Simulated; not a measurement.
# CdTe: the structure under pressure

Aim: for CdTe, follow the structure under pressure.

Program: an electronic-structure code. Level of theory: DFT PBE, scalar-relativistic, plane waves, PAW. These are calculated values, not measurements.

## Step 1: The starting structure

It takes space group P3_121 (No. 152, trigonal). The conventional cell has a = 4.625 Å, b = 4.625 Å, c = 10.500 Å, α = 90.00°, β = 90.00°, γ = 120.00°. Cd (site symmetry 2) is surrounded by 4 Te at 2.89 to 2.91 Å. Around Te (site symmetry 2) lie 4 Cd at 2.89 to 2.91 Å.

Coordinates:

```
CELL_PARAMETERS angstrom
4.62467 0.00000 0.00000
-2.31233 4.00508 0.00000
0.00000 0.00000 10.49998
ATOMIC_POSITIONS crystal
Cd 0.00000 0.49363 0.66667
Cd 0.50637 0.50637 0.00000
Cd 0.49363 0.00000 0.33333
Te 0.00000 0.49712 0.16667
Te 0.50288 0.50288 0.50000
Te 0.49712 0.00000 0.83333
```

The structure rests on an entry of the Materials Project (structure only); cell or positions may have been set otherwise for this series.

## Step 2: Cell and atoms relaxed at 6 GPa

input.yaml reads:

```yaml
crystal:
  lattice:
    - [4.6246684451, 0.0, 0.0]
    - [-2.3123342226, 4.0050803575, 0.0]
    - [0.0, 0.0, 10.499976]
  atoms:
    - { symbol: Cd, position: [0.0, 0.493627, 0.66666667] }
    - { symbol: Cd, position: [0.506373, 0.506373, 0.0] }
    - { symbol: Cd, position: [0.493627, 0.0, 0.33333333] }
    - { symbol: Te, position: [0.0, 0.497123, 0.16666667] }
    - { symbol: Te, position: [0.502877, 0.502877, 0.5] }
    - { symbol: Te, position: [0.497123, 0.0, 0.83333333] }
scf:
  occupations: { method: gaussian, width: 0.03 }
output:
  forces: true
  stress: true
  eigenvalues: true
  write_density: true
  write_potential: true
  elf: true
  volumetric_format: npy
hamiltonian:
  xc: pbe
basis:
  ecutwfc: 450
kpoints:
  mp_grid: { grid: [8, 8, 4] }
relax:
  f_tol: 0.005
  max_steps: 60
  cell: { stress_tol: 0.03, p_target: 6 }
```

Started as:

```
> dft run input.yaml --threads 5 --pin off --max-ram 15360MiB --backend cpu --events-out ev --progress --plain --runs-dir out
```

The program printed:

```text
Warning: RAYON_NUM_THREADS=5 ignored (pool sized by the plan → 5); use --threads N
Engine: dft, x86_64-unknown-linux-gnu
Pseudopotentials: kind: paw
Pseudopotential: Cd, paw, valence charge 20, recommended cutoff 420 eV (normal), Cd.paw
Pseudopotential: Te, paw, valence charge 16, recommended cutoff 420 eV (normal), Te.paw
Functional definition: PBE
  parameter kappa = 0.804
  parameter beta = 0.06672455060314922
  exchange = pbe_x(kappa = kappa, mu = beta*pi^2/3)
  correlation = pbe_c(beta = beta)
Crystal: 6 atoms, lattice volume = 194.482 Å³
Basis set: ecut = 450 eV, 4123 PW (Γ), exchange–correlation on 64×64×150 points (8 copies of the dense FFT grid, shifted against one another)
Bands: 65, of which v1, the nominal top of the filled ones, is band 54 counted from 1 (53 counted from 0)
Symmetry: 6 space group operations
Space group: P3121 (ITA 152), of the structure as read, at distance tolerance 5.8e-5 Å
k-points: 35 of 256 (time reversal used)
Non-local potential: Cd, projectors of the file, l = 0: 3, l = 1: 2, l = 2: 2, l = 3: 1
Non-local potential: Te, projectors of the file, l = 0: 2, l = 1: 2, l = 2: 2, l = 3: 2
PAW form: soft (Blöchl's): semilocal exchange-correlation on the pseudo side does not see the compensation charge
PAW one-centre angular grid: Cd, 590 points (default); XC on 64 Gauss nodes
PAW one-centre angular grid: Te, 590 points (default); XC on 64 Gauss nodes
Initial density: superposition of atomic densities (neutral atoms: chi_scale 0, normalization atom), corrected by the library's trained network
Initial wavefunctions: pseudopotential atomic-orbital guess
Functional: x = pbe(κ = 0.804, μ = 0.2195149727645171), c = pbe(β = 0.06672455060314922)
SCF iter   1: F=—  HF=-45705.378060 eV  |F-HF|=—  |Δ(HF+E_count)|=         —  Δρ=1.15e-3  dr2=4.46e-3  ethr=1.77e-3  ⟨swp⟩=7.4  Hψ=8837  notcnv=0  defer=23
preconditioner: auto → LDOS  [metal: Δε(μ)=0.011 eV  Ē_g=10.951 eV  σ=0.030 eV  W_gap=0.20  n_scr=50 (ndim 8)  ℏωp=19.6 eV  f_vac=0.062  D(μ)=0.42/eV (n_scr^D=2)  β→1.0]
SCF iter   2: F=—  HF=-45705.379383 eV  |F-HF|=—  |Δ(HF+E_count)|=   1.32e-3  Δρ=7.33e-4  dr2=2.19e-3  ethr=4.13e-6  ⟨swp⟩=3.8  Hψ=5334  notcnv=0  defer=161
preconditioner: auto → Kerker (q_TF=auto, 2.474 Å⁻¹)  [metal: Δε(μ)=0.019 eV  Ē_g=10.931 eV  σ=0.030 eV  W_gap=0.35  n_scr=50 (ndim 8)  ℏωp=19.6 eV  f_vac=0.062  D(μ)=0.29/eV (n_scr^D=0)  β→0.5]
SCF iter   3: F=—  HF=-45705.378513 eV  |F-HF|=—  |Δ(HF+E_count)|=   8.69e-4  Δρ=2.26e-4  dr2=8.70e-5  ethr=2.03e-6  ⟨swp⟩=2.0  Hψ=3045  notcnv=0  defer=161
SCF iter   4: F=—  HF=-45705.378680 eV  |F-HF|=—  |Δ(HF+E_count)|=   1.67e-4  Δρ=7.16e-5  dr2=1.36e-5  ethr=8.05e-8  ⟨swp⟩=2.0  Hψ=3060  notcnv=0  defer=161
SCF iter   5: F=—  HF=-45705.378689 eV  |F-HF|=—  |Δ(HF+E_count)|=   9.04e-6  Δρ=2.97e-5  dr2=2.91e-6  ethr=1.26e-8  ⟨swp⟩=2.0  Hψ=3083  notcnv=0  defer=161
SCF iter   6: F=—  HF=-45705.378691 eV  |F-HF|=—  |Δ(HF+E_count)|=   1.98e-6  Δρ=1.22e-5  dr2=6.45e-7  ethr=2.69e-9  ⟨swp⟩=2.0  Hψ=3060  notcnv=0  defer=161
SCF iter   7: F=-45705.378691 eV  HF=-45705.378691 eV  |F-HF|=1.39e-8  |Δ(HF+E_count)|=   1.04e-7  Δρ=4.95e-6  dr2=7.58e-8  ethr=9.26e-11  ⟨swp⟩=13.0  Hψ=16991  notcnv=0
SCF 1 converged in 7 iterations: F = -45705.378691 eV  dr2 = 7.58e-8
relax step   1: F+E_penalty+E_count = -45705.37869101 eV  Δ(F+E_penalty+E_count) = +0.000e0 eV  max|allowed force component| = 4.300e-3 eV/Å  Δτ_max = 0.0000 Å  P = -0.191 GPa  Ω = 194.482 Å³  (7 SCF iters, dr2 threshold 1.00e-7 eV, accepted)
[... from here on, the SCF cycles and remarks between the steps are left out ...]
relax step   2: F+E_penalty+E_count = -45704.83122768 eV  Δ(F+E_penalty+E_count) = +5.475e-1 eV  max|allowed force component| = 2.505e-2 eV/Å  Δτ_max = 0.0039 Å  P = +7.934 GPa  Ω = 167.775 Å³  energy of the carried Pulay correction = +6.026e-3 eV  (6 SCF iters, dr2 threshold 6.00e-7 eV, accepted)
relax step   3: F+E_penalty+E_count = -45705.06404782 eV  Δ(F+E_penalty+E_count) = -2.328e-1 eV  max|allowed force component| = 2.210e-2 eV/Å  Δτ_max = 0.0105 Å  P = +5.628 GPa  Ω = 173.212 Å³  energy of the carried Pulay correction = +4.671e-3 eV  (5 SCF iters, dr2 threshold 6.00e-7 eV, accepted)
relax step   4: F+E_penalty+E_count = -45705.03504731 eV  Δ(F+E_penalty+E_count) = +2.900e-2 eV  max|allowed force component| = 5.073e-2 eV/Å  Δτ_max = 0.0356 Å  P = +5.894 GPa  Ω = 172.296 Å³  energy of the carried Pulay correction = +4.893e-3 eV  (5 SCF iters, dr2 threshold 4.16e-7 eV, accepted)
relax step   5: F+E_penalty+E_count = -45705.02963822 eV  Δ(F+E_penalty+E_count) = +5.409e-3 eV  max|allowed force component| = 1.353e-1 eV/Å  Δτ_max = 0.1505 Å  P = +5.713 GPa  Ω = 171.169 Å³  energy of the carried Pulay correction = +5.170e-3 eV  (7 SCF iters, dr2 threshold 1.61e-7 eV, accepted)
relax step   6: F+E_penalty+E_count = -45704.98159391 eV  Δ(F+E_penalty+E_count) = +4.804e-2 eV  max|allowed force component| = 1.516e-1 eV/Å  Δτ_max = 0.2000 Å  P = +5.356 GPa  Ω = 167.890 Å³  energy of the carried Pulay correction = +5.991e-3 eV  (7 SCF iters, dr2 threshold 6.00e-7 eV, accepted)
relax step   7: F+E_penalty+E_count = -45704.94923427 eV  Δ(F+E_penalty+E_count) = +3.236e-2 eV  max|allowed force component| = 1.341e-1 eV/Å  Δτ_max = 0.0345 Å  P = +5.612 GPa  Ω = 166.592 Å³  energy of the carried Pulay correction = +6.324e-3 eV  (5 SCF iters, dr2 threshold 6.00e-7 eV, accepted)
relax step   8: F+E_penalty+E_count = -45704.77920431 eV  Δ(F+E_penalty+E_count) = +1.700e-1 eV  max|allowed force component| = 5.274e-2 eV/Å  Δτ_max = 0.2000 Å  P = +5.978 GPa  Ω = 160.452 Å³  energy of the carried Pulay correction = +7.959e-3 eV  (6 SCF iters, dr2 threshold 6.00e-7 eV, accepted)
relax step   9: F+E_penalty+E_count = -45704.69742534 eV  Δ(F+E_penalty+E_count) = +8.178e-2 eV  max|allowed force component| = 7.408e-2 eV/Å  Δτ_max = 0.0730 Å  P = +6.230 GPa  Ω = 157.981 Å³  energy of the carried Pulay correction = +8.644e-3 eV  (6 SCF iters, dr2 threshold 1.74e-7 eV, accepted)
relax step  10: F+E_penalty+E_count = -45704.50068484 eV  Δ(F+E_penalty+E_count) = +1.967e-1 eV  max|allowed force component| = 2.813e-1 eV/Å  Δτ_max = 0.1958 Å  P = +7.709 GPa  Ω = 152.666 Å³  energy of the carried Pulay correction = +1.018e-2 eV  (6 SCF iters, dr2 threshold 3.43e-7 eV, accepted)
relax step  11: F+E_penalty+E_count = -45704.82564406 eV  Δ(F+E_penalty+E_count) = -3.250e-1 eV  max|allowed force component| = 1.050e-1 eV/Å  Δτ_max = 0.1925 Å  P = +4.057 GPa  Ω = 162.331 Å³  energy of the carried Pulay correction = +7.446e-3 eV  (6 SCF iters, dr2 threshold 6.00e-7 eV, rejected (line search))
relax step  12: F+E_penalty+E_count = -45704.68579134 eV  Δ(F+E_penalty+E_count) = -1.851e-1 eV  max|allowed force component| = 7.254e-2 eV/Å  Δτ_max = 0.0921 Å  P = +5.863 GPa  Ω = 156.542 Å³  energy of the carried Pulay correction = +9.049e-3 eV  (9 SCF iters, accepted)
relax step  13: F+E_penalty+E_count = -45704.36824417 eV  Δ(F+E_penalty+E_count) = +3.175e-1 eV  max|allowed force component| = 3.098e-1 eV/Å  Δτ_max = 0.0976 Å  P = +9.010 GPa  Ω = 150.376 Å³  energy of the carried Pulay correction = +1.087e-2 eV  (7 SCF iters, dr2 threshold 3.29e-7 eV, rejected (line search))
relax step  14: F+E_penalty+E_count = -45704.67654546 eV  Δ(F+E_penalty+E_count) = +9.246e-3 eV  max|allowed force component| = 3.180e-2 eV/Å  Δτ_max = 0.0488 Å  P = +5.930 GPa  Ω = 156.115 Å³  energy of the carried Pulay correction = +9.172e-3 eV  (9 SCF iters, accepted)
relax step  15: F+E_penalty+E_count = -45704.67173607 eV  Δ(F+E_penalty+E_count) = +4.809e-3 eV  max|allowed force component| = 1.690e-2 eV/Å  Δτ_max = 0.0432 Å  P = +5.963 GPa  Ω = 155.891 Å³  energy of the carried Pulay correction = +9.236e-3 eV  (6 SCF iters, dr2 threshold 6.32e-8 eV, accepted)
relax step  16: F+E_penalty+E_count = -45704.65959436 eV  Δ(F+E_penalty+E_count) = +1.214e-2 eV  max|allowed force component| = 4.579e-2 eV/Å  Δτ_max = 0.0484 Å  P = +6.114 GPa  Ω = 155.619 Å³  energy of the carried Pulay correction = +9.313e-3 eV  (6 SCF iters, dr2 threshold 1.79e-8 eV, rejected (line search))
relax step  17: F+E_penalty+E_count = -45704.66824699 eV  Δ(F+E_penalty+E_count) = +3.489e-3 eV  max|allowed force component| = 8.446e-3 eV/Å  Δτ_max = 0.0193 Å  P = +6.006 GPa  Ω = 155.790 Å³  energy of the carried Pulay correction = +9.265e-3 eV  (8 SCF iters, accepted)
relax step  18: F+E_penalty+E_count = -45704.66906455 eV  Δ(F+E_penalty+E_count) = -8.176e-4 eV  max|allowed force component| = 4.402e-4 eV/Å  Δτ_max = 0.0062 Å  P = +5.996 GPa  Ω = 155.810 Å³  energy of the carried Pulay correction = +9.259e-3 eV  (6 SCF iters, dr2 threshold 4.46e-9 eV, accepted)
relax step  19: F+E_penalty+E_count = -45704.66513043 eV  Δ(F+E_penalty+E_count) = +3.934e-3 eV  max|allowed force component| = 4.413e-4 eV/Å  Δτ_max = 0.0000 Å  P = +5.959 GPa  Ω = 155.810 Å³  stress off target by 4.53e-2 GPa  SCF on the basis re-selected at this cell (its energy is not comparable with the rows above)  (6 SCF iters)
relax step  20: F+E_penalty+E_count = -45704.65105212 eV  Δ(F+E_penalty+E_count) = +1.408e-2 eV  max|allowed force component| = 1.147e-3 eV/Å  Δτ_max = 0.0006 Å  P = +6.139 GPa  Ω = 155.434 Å³  energy of the carried Pulay correction = +9.134e-5 eV  (5 SCF iters, dr2 threshold 5.12e-9 eV, rejected (line search))
relax step  21: F+E_penalty+E_count = -45704.66184731 eV  Δ(F+E_penalty+E_count) = +3.283e-3 eV  max|allowed force component| = 9.129e-5 eV/Å  Δτ_max = 0.0002 Å  P = +6.001 GPa  Ω = 155.721 Å³  energy of the carried Pulay correction = +2.151e-5 eV  (6 SCF iters, accepted)
relax step  22: F+E_penalty+E_count = -45704.66182852 eV  Δ(F+E_penalty+E_count) = +1.879e-5 eV  max|allowed force component| = 9.140e-5 eV/Å  Δτ_max = 0.0000 Å  P = +6.000 GPa  Ω = 155.721 Å³  stress off target by 1.37e-3 GPa  SCF on the basis re-selected at this cell (its energy is not comparable with the rows above)  (3 SCF iters)
basis re-selected at this cell: Δ(F+E_penalty+E_count) = +1.879e-5 eV, ΔP = -0.000 GPa vs the last step (what re-selecting the basis moved, of the pressure what is left beyond the Pulay correction that the steps carried, after the strain that the cell walked since its last selection, with what the two solves' SCF thresholds leave and, on support functions, any second-order correction that the steps lacked; it is no measure of the basis error at this ecutwfc). This SCF's stress stands 1.37e-3 GPa from its target on what of the cell is left free (relax.cell.stress_tol is 3.00e-2 GPa) and its largest allowed force component is 9.14e-5 eV/Å (relax.f_tol is 5.00e-3 eV/Å): within both
SCF converged after 3 iterations
Free energy (F): -45704.661829 eV
Harris-Foulkes:  -45704.661829 eV  (|F-HF|=2.18e-11)
Internal energy: -45704.659857 eV  (E = F + TS)
E sigma→0 (E₀):  -45704.660843 eV
Entropy (-TS):   -0.001971 eV (-0.329 meV/atom)
Fermi energy:    11.603952 eV
--- Per-component energies (eV) ---
  E_band       = -1961.886109
  E_kinetic    = 2061.976503
  E_local      = -13104.877535  (includes V_loc(G=0)·N_el)
  E_nonlocal   = -830.197786
  E_hartree    = 6827.124396
  E_xc         = -906.048156
  E_vxc        = -981.501059  (∫ρ·V_xc dr)
  E_paw        = -26237.477005  (= ΣΔE_a)
  E_vpaw       = -2761.534814  (= ΣTr[D̂ρ^β])
  E_aug_tail   = -0.000047  (compensation charges beyond the density's cutoff)
  E_ewald      = -13515.160228
  E_smearing   = -0.001971  (= −TS)
  E_closure    = 0.000000  (closes the sum)
  Σ components = -45704.661829   (vs F -45704.661829, Δ=0.00e0)
--- Forces (eV/Å), atoms counted from 1 ---
  atom   1  Cd     0.00004570    -0.00007915     0.00000000
  atom   2  Cd     0.00004570     0.00007915    -0.00000000
  atom   3  Cd    -0.00009140    -0.00000000     0.00000000
  atom   4  Te     0.00001506    -0.00002609     0.00000000
  atom   5  Te     0.00001506     0.00002609    -0.00000000
  atom   6  Te    -0.00003012    -0.00000000     0.00000000
  max |Σ_I F_I| component: 2.04e-20 eV/Å
--- Stress (GPa, compression-positive) ---
        6.000026       0.000000      -0.000000
        0.000000       6.000026      -0.000000
       -0.000000      -0.000000       6.001366
  P = ⅓ Tr σ = 6.0005 GPa (60.005 kbar)
--- Band table (eV; the first three rows and the last of 35) ---
  k-point 0: bands = ["-90.8750", "-90.8750", "-90.8750", "-51.9380", "-51.9380", "-51.9377", "-51.9377", "-51.9377", "-51.9377", "-51.9377", "-51.9376", "-51.9376", "-24.7640", "-24.7640", "-24.7640", "-24.7640", "-24.7640", "-24.7640", "-24.7549", "-24.7549", "-24.7532", "-24.7532", "-24.7532", "-24.7532", "-24.7491", "-24.7484", "-24.7484", "-0.5785", "0.2863", "0.2863", "2.9669", "2.9669", "2.9669", "2.9669", "3.0875", "3.0875", "3.1131", "3.1131", "3.1532", "3.1616", "3.1616", "3.2376", "3.2376", "3.2376", "3.2376", "6.8321", "6.8321", "10.9653", "11.0988", "11.0988", "11.4924", "11.4924", "11.4924", "11.4925", "12.4288", "14.6122", "14.6122", "16.2995", "16.2995", "16.2995", "16.2995", "17.0580", "17.0580", "18.6871", "18.8909"]
[... 3 lines left out ...]
--- Relaxed structure (20 steps of the walk, 16 accepted, 2 SCFs on fresh bases) ---
  F+E_penalty+E_count = -45704.66182852 eV   max|allowed force component| = 9.140e-5 eV/Å   (the final SCF, on the basis selected at the relaxed cell)
  cell:  # Å, volume = 155.7212 Å³
    - [4.166187895275319, 2.6005645215633228e-11, -4.745050253730741e-17]
    - [-2.083093947660181, 3.608024554234646, 2.3725251268757797e-17]
    - [-1.0773294210093104e-16, -3.9960047949468512e-28, 10.359512218912354]
  atoms:
    - { symbol: Cd, position: [4.499482723026819e-17, 0.3333396132835894, 0.6666666666666666] }
    - { symbol: Cd, position: [0.6666603867164109, 0.666660386716411, 3.2189129878889988e-18] }
    - { symbol: Cd, position: [0.33333961328358946, -1.5743559632793478e-18, 0.3333333333333333] }
    - { symbol: Te, position: [-2.3445762711969094e-17, 0.3333340786670034, 0.16666666666666666] }
    - { symbol: Te, position: [0.6666659213329967, 0.6666659213329968, 0.5] }
    - { symbol: Te, position: [0.3333340786670033, -3.337535272035699e-19, 0.8333333333333334] }
```

Wall time 4.1 min (5 threads of AMD EPYC 7R43 (Zen 3), shared host); peak memory 0.93 GiB.

Relaxation path:

| step | energy from step 1 (eV/cell) | largest force component (eV/Å) | pressure (GPa) | volume (Å³) |
| --- | --- | --- | --- | --- |
| 1 | 0.0000 | 0.0043 | -0.19 | 194.48 |
| 2 | 0.5475 | 0.0250 | 7.93 | 167.78 |
| 3 | 0.3146 | 0.0221 | 5.63 | 173.21 |
| 4 | 0.3436 | 0.0507 | 5.89 | 172.30 |
| 5 | 0.3491 | 0.1353 | 5.71 | 171.17 |
| 6 | 0.3971 | 0.1516 | 5.36 | 167.89 |
| 7 | 0.4295 | 0.1341 | 5.61 | 166.59 |
| 8 | 0.5995 | 0.0527 | 5.98 | 160.45 |
| 9 | 0.6813 | 0.0741 | 6.23 | 157.98 |
| 10 | 0.8780 | 0.2813 | 7.71 | 152.67 |
| 11 | 0.5530 | 0.1050 | 4.06 | 162.33 |
| 12 | 0.6929 | 0.0725 | 5.86 | 156.54 |
| 13 | 1.0104 | 0.3098 | 9.01 | 150.38 |
| 14 | 0.7021 | 0.0318 | 5.93 | 156.12 |
| 15 | 0.7070 | 0.0169 | 5.96 | 155.89 |
| 16 | 0.7191 | 0.0458 | 6.11 | 155.62 |
| 17 | 0.7104 | 0.0084 | 6.01 | 155.79 |
| 18 | 0.7096 | 0.0004 | 6.00 | 155.81 |
| 19 | 0.7136 | 0.0004 | 5.96 | 155.81 |
| 20 | 0.7276 | 0.0011 | 6.14 | 155.43 |
| 21 | 0.7168 | 0.0001 | 6.00 | 155.72 |
| 22 | 0.7169 | 0.0001 | 6.00 | 155.72 |

Step 1 is the start. Steps 19, 22 each repeat the geometry before them on a plane-wave basis chosen anew, so the energy can jump there without any move. Steps 11, 13, 16, 20 were tried and not accepted.

«Before» is this run's own start.

|  | before | after | change |
| --- | --- | --- | --- |
| a (Å) | 4.625 | 4.166 | -9.9 % |
| b (Å) | 4.625 | 4.166 | -9.9 % |
| c (Å) | 10.500 | 10.360 | -1.3 % |
| volume (Å³/atom) | 32.41 | 25.95 | -19.9 % |
| shortest distance (Å) | 2.894 | 2.961 | +2.3 % |
| space group (0.01 Å) | P3_121 | R-3m | changed |

Density in a lattice plane of the grid's cell (edges 4.17 and 10.36 Å, at 0.333 of the third edge), which holds Cd and Te.

Ten even steps from '0' (0.03 e/Å³) to '9' (23.06 e/Å³):
```
0000000000
0000000000
0000000000
0000000000
0000000000
6300000003
9400000004
1000000000
0000000000
0000000000
0000000000
0000000000
0000000000
0000000000
0000000000
4200000002
6300000003
1000000000
0000000000
0000000000
```
Columns run along the first of these edges and rows up along the second, over one cell in 10 and 20 even steps from the bottom left corner. Atoms in the plane (fractional): Cd at (0.00, 0.67), Te at (1.00, 0.17).

ELF in the same plane.

Ten even steps from ' ' (0.02) to '@' (0.87):
```
      ..::::::..    
    ..==++**++==..  
    ::++######++::  
....::++######++::..
--::..::++**++::..::
%%**--..........--**
@@##--..........--##
++==::::--==--::::==
....::==**##**==::..
  ..::**######**::..
    ::++******++::  
    ..::------::..  
....................
****==::......::==**
++++##++::..::++##++
  ..++**--..--**++..
..  ++**--..--**++  
--++****::..::****++
****++::......::++**
--::..............::
```
Columns run along the first of these edges and rows up along the second, over one cell in 10 and 20 even steps from the bottom left corner. Atoms in the plane (fractional): Cd at (0.00, 0.67), Te at (1.00, 0.17).

Both are smooth fields of the valence electrons: close to the nuclei they are not physical.

Outside the cores ELF peaks at 0.64 on the Te–Cd line, 1.3 Å from Te; 0.64 beside Te, off the lines to its neighbours, 1.3 Å from Te.

[end of part 1 of 3]
